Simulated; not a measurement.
**SiAsH₄+ (triplet): one geometry, many settings**

What do other methods and options give for SiAsH₄+ (triplet) at this geometry, and how long do they take?

Computed with an electronic-structure code, Gaussian basis. Level: the settings change from run to run.

23 further runs of the same task are left out: 1 for a known fault of the program, 8 that didn't finish, 14 set aside as unsound or not needed.

**1. The geometry**

The geometry is a PBE0/def2-TZVP stationary point (not a proven minimum) of the parent state, kept for this charge and spin. No spin-orbit coupling is included. The filled d shell of As may be among the frozen orbitals whatever the setting's name suggests; the logs give the count.

6 atoms, charge 1, spin multiplicity 3.

Atoms are counted from 1 here; the program's logs count them from 0.

Bond lengths: Si1–As2 2.356 Å, Si1–H3 1.492 Å, Si1–H4 1.492 Å, As2–H5 1.521 Å, As2–H6 1.521 Å. Angles: As2–Si1–H3 109.0°, As2–Si1–H4 109.0°, H3–Si1–H4 108.3°, Si1–As2–H5 93.9°, Si1–As2–H6 93.9°, H5–As2–H6 93.1°.

Coordinates:

```
atom     x (Å)     y (Å)     z (Å)
 Si1  -0.12463   0.00000   1.68196
 As2   0.05778   0.00000  -0.66742
  H3   0.56178  -1.20997   2.22253
  H4   0.56178   1.20997   2.22253
  H5  -0.97279  -1.10400  -0.85059
  H6  -0.97279   1.10400  -0.85059
```

**2. CCSD on UHF/STO-3G**

Contents of in.yaml:

```yaml
crystal:
  periodic: [false, false, false]
  atoms:
    - {symbol: Si, position_ang: [-0.124629, 0.000001, 1.681959]}
    - {symbol: As, position_ang: [0.057778, 0.000000, -0.667422]}
    - {symbol: H, position_ang: [0.561776, -1.209969, 2.222531]}
    - {symbol: H, position_ang: [0.561775, 1.209971, 2.222530]}
    - {symbol: H, position_ang: [-0.972792, -1.104005, -0.850585]}
    - {symbol: H, position_ang: [-0.972793, 1.104003, -0.850586]}
basis:
  gaussian: {orbitals: STO-3G}
total_charge: 1
magnetization: {spin_polarized: true, initial_magnetization: 2}
correlation: {method: ccsd, electrons: outside_noble_gas}
scf: {omitted_lower_state_checks: [cluster_reference]}
```

Run with:

```sh
$ dft run in.yaml --threads 1 --pin off --events-out ev --progress --plain --max-ram 2393MiB
```

The log of the run:

```text
Functional definition: HF
  name "HF"
  cite "Fock, Z. Phys. 61, 126 (1930) doi:10.1007/BF01340294"
  parent pbe
  exchange = exact_x
  correlation = 0
these checks for a lower state are left out or cut short: cluster_reference
327 factors; integrals over basis functions are off by at most 3.6e-5 eV
mean field evaluation 1: about -67944.6428 eV, gradient 5.9e0 eV
mean field evaluation 2: about -67944.6524 eV, gradient 5.8e0 eV
mean field evaluation 4: about -67945.2441 eV, gradient 7.7e-1 eV
mean field evaluation 8: about -67945.2718 eV, gradient 7.8e-3 eV
mean field -67945.27182028 eV, -2496.9426844358 hartree, gradient 1.7e-6 eV, S^2 2.006628; 0 other end points of the search recorded, 0 dependent functions left out
19 core orbitals not correlated: weight in the atoms' cores, before any rotation towards them, 0.996 or more for the frozen orbitals, at most 0.003 for the correlated occupied ones
reference -67945.27182028 eV, -2496.9426844358 hartree; 7, 5 occupied and 5, 7 virtual orbitals, 327 factors
second order -1.59784459 eV of doubles, -0.00000000 eV of singles
cycle   1  -2.13254051 eV  change   -5.3e-1 eV  update   6.5e-2
cycle   2  -2.44796265 eV  change   -3.2e-1 eV  update   2.7e-2
cycle   3  -2.45725435 eV  change   -9.3e-3 eV  update   6.2e-3
cycle   4  -2.46181266 eV  change   -4.6e-3 eV  update   2.4e-3
cycle   5  -2.46174235 eV  change    7.0e-5 eV  update   9.2e-4
cycle   6  -2.46147323 eV  change    2.7e-4 eV  update   4.3e-4
cycle   7  -2.46190090 eV  change   -4.3e-4 eV  update   1.8e-4
cycle   8  -2.46180541 eV  change    9.5e-5 eV  update   9.2e-5
cycle   9  -2.46174932 eV  change    5.6e-5 eV  update   4.7e-5
cycle  10  -2.46177798 eV  change   -2.9e-5 eV  update   2.1e-5
cycle  11  -2.46178859 eV  change   -1.1e-5 eV  update   9.6e-6
Total energy: -67947.73360887 eV, -2497.0331534980 hartree
Checks for a lower state left out: cluster_reference
```

Run time: 0.36 s. Hardware: 1 thread of Arm Neoverse V2, shared host.

From the report: ⟨S²⟩ of the determinant 2.007 (pure triplet: 2.00); correlation -2.4618 eV; T1 0.006; largest double amplitude 0.08.

**3. CCSD on UHF/STO-3G**

in.yaml: that of step 2 with these lines changed.

```diff
@@ -13,3 +13,3 @@
 magnetization: {spin_polarized: true, initial_magnetization: 2}
-correlation: {method: ccsd, electrons: outside_noble_gas}
-scf: {omitted_lower_state_checks: [cluster_reference]}
+hamiltonian: {pseudopotentials: {relativity: none}}
+correlation: {method: ccsd, electrons: all, diis_vectors: 1}
```

Same command.

The log of the run, shortened:

```text
Functional definition: HF
  name "HF"
  cite "Fock, Z. Phys. 61, 126 (1930) doi:10.1007/BF01340294"
  parent pbe
[...]
327 factors; integrals over basis functions are off by at most 3.6e-5 eV
[...]
mean field -67945.27182028 eV, -2496.9426844358 hartree, gradient 1.7e-6 eV, S^2 2.006628; 1 other end points of the search recorded, 0 dependent functions left out
determinant -67945.27182028 eV, -2496.9426844358 hartree, with singles and doubles -67947.84122204 eV, -2497.0371082090 hartree
determinant -67942.61824724 eV, -2496.8451674253 hartree, with singles and doubles -67945.35057964 eV, -2496.9455787889 hartree
reference -67945.27182028 eV, -2496.9426844358 hartree; 26, 24 occupied and 5, 7 virtual orbitals, 327 factors
second order -1.71435639 eV of doubles, -0.00000000 eV of singles
cycle   1  -2.56928401 eV  change    1.2e-4 eV  update   4.9e-4
[...]
cycle   6  -2.56931089 eV  change   -1.8e-5 eV  update   5.8e-5
Total energy: -67947.84113117 eV, -2497.0371048694 hartree
```

Run time: 1.6 s. Hardware: 1 thread of Arm Neoverse V2, shared host.

From the report: ⟨S²⟩ of the determinant 2.007 (pure triplet: 2.00); correlation -2.5693 eV; T1 0.003; largest double amplitude 0.08.

**4. CCSD on UHF/STO-3G**

in.yaml: that of step 3 with these lines changed.

```diff
@@ -13,3 +13,3 @@
 magnetization: {spin_polarized: true, initial_magnetization: 2}
-hamiltonian: {pseudopotentials: {relativity: none}}
-correlation: {method: ccsd, electrons: all, diis_vectors: 1}
+correlation: {method: ccsd, electrons: all}
+scf: {lower_state_search: full}
```

Launched as before.

The log of the run, shortened:

```text
Functional definition: HF
  name "HF"
  cite "Fock, Z. Phys. 61, 126 (1930) doi:10.1007/BF01340294"
  parent pbe
[...]
327 factors; integrals over basis functions are off by at most 3.6e-5 eV
[...]
mean field -67945.27182028 eV, -2496.9426844358 hartree, gradient 1.7e-6 eV, S^2 2.006628; 9 other end points of the search recorded, 0 dependent functions left out
determinant -67945.27182028 eV, -2496.9426844358 hartree, with singles and doubles -67947.84122204 eV, -2497.0371082090 hartree
determinant -67942.61824724 eV, -2496.8451674253 hartree, with singles and doubles -67945.35057964 eV, -2496.9455787889 hartree
reference -67945.27182028 eV, -2496.9426844358 hartree; 26, 24 occupied and 5, 7 virtual orbitals, 327 factors
second order -1.71435639 eV of doubles, -0.00000000 eV of singles
cycle   1  -2.56928401 eV  change    1.2e-4 eV  update   4.9e-4
[...]
cycle   5  -2.56933355 eV  change   -3.9e-5 eV  update   3.9e-5
Total energy: -67947.84115382 eV, -2497.0371057021 hartree
```

Wall time 2.3 s (1 thread of Arm Neoverse V2, shared host).

From the report: ⟨S²⟩ of the determinant 2.007 (pure triplet: 2.00); correlation -2.5693 eV; T1 0.003; largest double amplitude 0.08.

**5. CCSD on ROHF/cc-pVDZ**

in.yaml: that of step 4 with these lines changed.

```diff
@@ -10,6 +10,6 @@
 basis:
-  gaussian: {orbitals: STO-3G}
+  gaussian: {orbitals: cc-pVDZ}
 total_charge: 1
-magnetization: {spin_polarized: true, initial_magnetization: 2}
-correlation: {method: ccsd, electrons: all}
-scf: {lower_state_search: full}
+magnetization: {spin_polarized: false, initial_magnetization: 2}
+correlation: {method: ccsd, electrons: outside_noble_gas}
+accuracy: high
```

The command is unchanged.

The log of the run, shortened:

```text
Functional definition: HF
  name "HF"
  cite "Fock, Z. Phys. 61, 126 (1930) doi:10.1007/BF01340294"
  parent pbe
[...]
1451 factors; integrals over basis functions are off by at most 4.5e-9 eV
[...]
mean field -68710.42517913 eV, -2525.0615517340 hartree, gradient 1.7e-8 eV, S^2 2.000000; 2 other end points of the search recorded, 0 dependent functions left out
determinant -68710.42517913 eV, -2525.0615517340 hartree, with singles and doubles -68716.37826050 eV, -2525.2803234393 hartree
determinant -68708.42850577 eV, -2524.9881753416 hartree, with singles and doubles -68714.75809135 eV, -2525.2207833213 hartree
determinant -68707.46688079 eV, -2524.9528362754 hartree, with singles and doubles -68714.02165627 eV, -2525.1937198312 hartree
19 core orbitals not correlated: weight in the atoms' cores, before any rotation towards them, 1.000 or more for the frozen orbitals, at most 0.000 for the correlated occupied ones
reference -68710.42517913 eV, -2525.0615517340 hartree; 7, 5 occupied and 39, 41 virtual orbitals, 1451 factors
second order -4.71552867 eV of doubles, -0.06669204 eV of singles
cycle   1  -5.95366761 eV  change   -5.9e-4 eV  update   2.8e-3
[...]
cycle  22  -5.95591700 eV  change   3.2e-12 eV  update  7.8e-10
Total energy: -68716.38109613 eV, -2525.2804276467 hartree
```

Run time: 11 s. Hardware: 1 thread of Arm Neoverse V2, shared host; peak memory 0.26 GiB.

From the report: correlation -5.9559 eV; T1 0.025; largest double amplitude 0.05.

**6. CISD/cc-pVDZ**

in.yaml: that of step 5 with these lines changed.

```diff
@@ -13,3 +13,3 @@
 magnetization: {spin_polarized: false, initial_magnetization: 2}
-correlation: {method: ccsd, electrons: outside_noble_gas}
-accuracy: high
+correlation: {active_space: {ras: {orbitals: [5, 2, 39], electrons: 12, max_holes: 2, max_particles: 2}, fixed_orbitals: true}}
+scf: {lower_state_search: off}
```

The command is unchanged.

The log of the run:

```text
Functional definition: HF
  name "HF"
  cite "Fock, Z. Phys. 61, 126 (1930) doi:10.1007/BF01340294"
  parent pbe
  exchange = exact_x
  correlation = 0
these checks for a lower state are left out or cut short: stability, starts, cluster_reference, orbital_swaps, neighbouring_geometries, increment
684 factors; integrals over basis functions are off by at most 1.1e-3 eV
mean field evaluation 1: about -68709.3725 eV, gradient 1.1e1 eV
mean field evaluation 2: about -68709.3946 eV, gradient 1.1e1 eV
mean field evaluation 4: about -68710.4092 eV, gradient 1.1e0 eV
mean field evaluation 8: about -68710.4249 eV, gradient 6.1e-2 eV
mean field -68710.42507970 eV, -2525.0615480800 hartree, gradient 3.2e-6 eV, S^2 2.000000; 0 other end points of the search recorded, 0 dependent functions left out
reference -68710.42507970 eV, -2525.0615480800 hartree; 26, 24 occupied and 39, 41 virtual orbitals, 684 factors
state -68715.88732716 eV, -2525.2622819720 hartree
Total energy: -68715.88732716 eV, -2525.2622819720 hartree
Checks for a lower state left out: stability, starts, cluster_reference, orbital_swaps, neighbouring_geometries, increment
```

Wall time 3.4 s (1 thread of Arm Neoverse V2, shared host).

From the report: 166,750 determinants.

**7. NEVPT4(SD)(6,7)/STO-3G**

in.yaml: that of step 6 with these lines changed.

```diff
@@ -10,6 +10,6 @@
 basis:
-  gaussian: {orbitals: cc-pVDZ}
+  gaussian: {orbitals: STO-3G}
 total_charge: 1
 magnetization: {spin_polarized: false, initial_magnetization: 2}
-correlation: {active_space: {ras: {orbitals: [5, 2, 39], electrons: 12, max_holes: 2, max_particles: 2}, fixed_orbitals: true}}
-scf: {lower_state_search: off}
+correlation: {method: fic_nevpt4_sd, electrons: outside_noble_gas, active_space: {window: {electrons: 6, orbitals: 7}, states: [{multiplicity: 3, weights: [0.5, 1, 0.5, 1]}, {multiplicity: 5, weights: [1]}], root: 0}}
+accuracy: high
```

Same command.

The log of the run, shortened:

```text
Functional definition: HF
  name "HF"
  cite "Fock, Z. Phys. 61, 126 (1930) doi:10.1007/BF01340294"
  parent pbe
[...]
474 factors; integrals over basis functions are off by at most 5.7e-9 eV
[...]
mean field -67945.24365564 eV, -2496.9416494045 hartree, gradient 1.9e-8 eV, S^2 2.000000; 0 other end points of the search recorded, 0 dependent functions left out
reference -67945.24365564 eV, -2496.9416494045 hartree; 26, 24 occupied and 5, 7 virtual orbitals, 474 factors
state -67945.90019497 eV, -2496.9657767797 hartree
state -67943.20403135 eV, -2496.8666945943 hartree
state -67941.99397212 eV, -2496.8222257380 hartree
state -67938.91514599 eV, -2496.7090809644 hartree
state -67945.90019497 eV, -2496.9657767797 hartree; corrected -67947.65346457 eV, -2497.0302082492 hartree
state -67943.20403135 eV, -2496.8666945943 hartree; corrected -67945.16771924 eV, -2496.9388587932 hartree
state -67941.99397212 eV, -2496.8222257380 hartree; corrected -67944.15096885 eV, -2496.9014939056 hartree
state -67938.91514599 eV, -2496.7090809644 hartree; corrected -67940.90294924 eV, -2496.7821313865 hartree
state -67936.32331760 eV, -2496.6138330280 hartree
state -67936.32331760 eV, -2496.6138330280 hartree; corrected -67938.11909964 eV, -2496.6798268005 hartree
Total energy: -67947.65346457 eV, -2497.0302082492 hartree
```

Run time: 11 s. Hardware: 1 thread of Arm Neoverse V2, shared host.

From the report: 1,225 determinants; active occupations (of the averaged states) 1.83, 1.48, 1.36, 0.79, 0.50, 0.03, 0.01.

**8. BCCD(T) on ROHF/STO-3G**

in.yaml: that of step 7 with these lines changed.

```diff
@@ -13,3 +13,4 @@
 magnetization: {spin_polarized: false, initial_magnetization: 2}
-correlation: {method: fic_nevpt4_sd, electrons: outside_noble_gas, active_space: {window: {electrons: 6, orbitals: 7}, states: [{multiplicity: 3, weights: [0.5, 1, 0.5, 1]}, {multiplicity: 5, weights: [1]}], root: 0}}
-accuracy: high
+correlation: {method: bccd_t, electrons: valence}
+scf: {lower_state_search: off}
+output: {forces: true}
```

The command is unchanged.

The log of the run, shortened:

```text
Functional definition: HF
  name "HF"
  cite "Fock, Z. Phys. 61, 126 (1930) doi:10.1007/BF01340294"
  parent pbe
[...]
327 factors; integrals over basis functions are off by at most 3.6e-5 eV
[...]
mean field -67945.24351626 eV, -2496.9416442822 hartree, gradient 3.2e-6 eV, S^2 2.000000; 0 other end points of the search recorded, 0 dependent functions left out
14 core orbitals not correlated: weight in the atoms' cores, before any rotation towards them, 1.000 or more for the frozen orbitals, at most 0.000 for the correlated occupied ones
reference -67945.24351626 eV, -2496.9416442822 hartree; 12, 10 occupied and 5, 7 virtual orbitals, 327 factors
second order -1.62082679 eV of doubles, -0.01113850 eV of singles
cycle   1  -2.18125435 eV  change   -5.5e-1 eV  update   6.6e-2
[...]
cycle  14  -2.50834003 eV  change    1.9e-6 eV  update   1.0e-6
perturbative correction -0.02147530 eV, -0.0007892029 hartree
[...]
Total energy: -67947.77333159 eV, -2497.0346132808 hartree
Atom 0 at    -0.124629     0.000001     1.681959 Å, force     1.271151     0.000002     2.587547 eV/Å
Atom 1 at     0.057778     0.000000    -0.667422 Å, force    -1.992076    -0.000001     0.032737 eV/Å
Atom 2 at     0.561776    -1.209969     2.222531 Å, force    -0.409439     0.451447    -0.615982 eV/Å
Atom 3 at     0.561775     1.209971     2.222530 Å, force    -0.409438    -0.451448    -0.615982 eV/Å
Atom 4 at    -0.972792    -1.104005    -0.850585 Å, force     0.769901     0.084089    -0.694160 eV/Å
Atom 5 at    -0.972793     1.104003    -0.850586 Å, force     0.769901    -0.084089    -0.694160 eV/Å
Dipole moment:    -0.131808    -0.000000    -0.022726 e Å
Checks for a lower state left out: starts, cluster_reference, orbital_swaps, neighbouring_geometries, increment
```

Run time: 1.2 s. Hardware: 1 thread of Arm Neoverse V2, shared host.

From the report: correlation -2.5298 eV; largest double amplitude 0.08.

**9. HF/STO-3G**

in.yaml: that of step 8 with these lines changed.

```diff
@@ -13,4 +13,3 @@
 magnetization: {spin_polarized: false, initial_magnetization: 2}
-correlation: {method: bccd_t, electrons: valence}
-scf: {lower_state_search: off}
-output: {forces: true}
+hamiltonian: {xc: hf}
+output: {orbitals: {seedname: orbitals}}
```

The command is unchanged.

The log of the run:

```text
Functional definition: HF
  name "HF"
  cite "Fock, Z. Phys. 61, 126 (1930) doi:10.1007/BF01340294"
  parent pbe
  exchange = exact_x
  correlation = 0
327 factors; integrals over basis functions are off by at most 3.6e-5 eV
mean field evaluation 1: about -67944.6750 eV, gradient 6.5e0 eV
mean field evaluation 2: about -67944.6843 eV, gradient 6.5e0 eV
mean field evaluation 4: about -67945.2404 eV, gradient 3.9e-1 eV
mean field evaluation 8: about -67945.2435 eV, gradient 1.2e-5 eV
mean field -67945.24351626 eV, -2496.9416442822 hartree, gradient 1.2e-5 eV, S^2 2.000000; 0 other end points of the search recorded, 0 dependent functions left out
reference -67945.24351626 eV, -2496.9416442822 hartree; 26, 24 occupied and 5, 7 virtual orbitals, 327 factors
Total energy: -67945.24351626 eV, -2496.9416442822 hartree
```

Wall time 0.21 s (1 thread of Arm Neoverse V2, shared host).

**10. CASCI(6,4)/STO-3G**

in.yaml: that of step 9 with these lines changed.

```diff
@@ -13,3 +13,3 @@
 magnetization: {spin_polarized: false, initial_magnetization: 2}
-hamiltonian: {xc: hf}
-output: {orbitals: {seedname: orbitals}}
+correlation: {active_space: {window: {electrons: 6, orbitals: 4}, fixed_orbitals: true, states: [{multiplicity: 3, weights: [0.5, 1]}], root: 1}}
+accuracy: high
```

The command is unchanged.

The log of the run:

```text
Functional definition: HF
  name "HF"
  cite "Fock, Z. Phys. 61, 126 (1930) doi:10.1007/BF01340294"
  parent pbe
  exchange = exact_x
  correlation = 0
474 factors; integrals over basis functions are off by at most 5.7e-9 eV
mean field evaluation 1: about -67944.6635 eV, gradient 6.5e0 eV
mean field evaluation 2: about -67944.6850 eV, gradient 6.5e0 eV
mean field evaluation 4: about -67945.2409 eV, gradient 3.9e-1 eV
mean field evaluation 8: about -67945.2437 eV, gradient 4.3e-7 eV
mean field -67945.24365564 eV, -2496.9416494045 hartree, gradient 1.9e-8 eV, S^2 2.000000; 0 other end points of the search recorded, 0 dependent functions left out
reference -67945.24365564 eV, -2496.9416494045 hartree; 26, 24 occupied and 5, 7 virtual orbitals, 474 factors
state -67945.24365564 eV, -2496.9416494045 hartree
state -67942.11992864 eV, -2496.8268545548 hartree
Total energy: -67942.11992864 eV, -2496.8268545548 hartree
```

Wall time 0.3 s (1 thread of Arm Neoverse V2, shared host).

From the report: 10 determinants; active occupations (of the averaged states) 2.00, 1.67, 1.33, 1.00.

**11. The runs in one table**

Where basis and cores are those of an earlier UCCSDT(Q)/cc-pVDZ run (-68716.5819 eV), and the state is the same kind, the miss against it is given.

```
                                             level         correlated  functions  energy (eV)  from UCCSDT(Q) (meV)    time
                                CCSD on UHF/STO-3G  outside noble gas         31  -67947.7336                        0.36 s
                                CCSD on UHF/STO-3G                all         31  -67947.8411                         1.6 s
                                CCSD on UHF/STO-3G                all         31  -67947.8412                         2.3 s
                              CCSD on ROHF/cc-pVDZ  outside noble gas         65  -68716.3811                 200.8    11 s
                                      CISD/cc-pVDZ  outside noble gas         65  -68715.8873                 694.6   3.4 s
NEVPT4(SD)(6,7)/STO-3G (lowest root of an average)  outside noble gas         31  -67947.6535                          11 s
                            BCCD(T) on ROHF/STO-3G            valence         31  -67947.7733                         1.2 s
                                         HF/STO-3G                            31  -67945.2435                        0.21 s
  CASCI(6,4)/STO-3G (excited root 1 of an average)                            31  -67942.1199                         0.3 s
```

**12. Results**

| quantity | value |
| --- | --- |
| runs | 9 |
| quickest | HF/STO-3G, 0.21 s |
| slowest | CCSD on ROHF/cc-pVDZ, 11 s |

Total energies in different bases, with other cores or another treatment of relativity can't be set against each other. CCSD on ROHF/cc-pVDZ took 50 times as long as HF/STO-3G; the jobs differ in more than the method. Among the correlated runs with a miss given, it spans +201 to +695 meV.
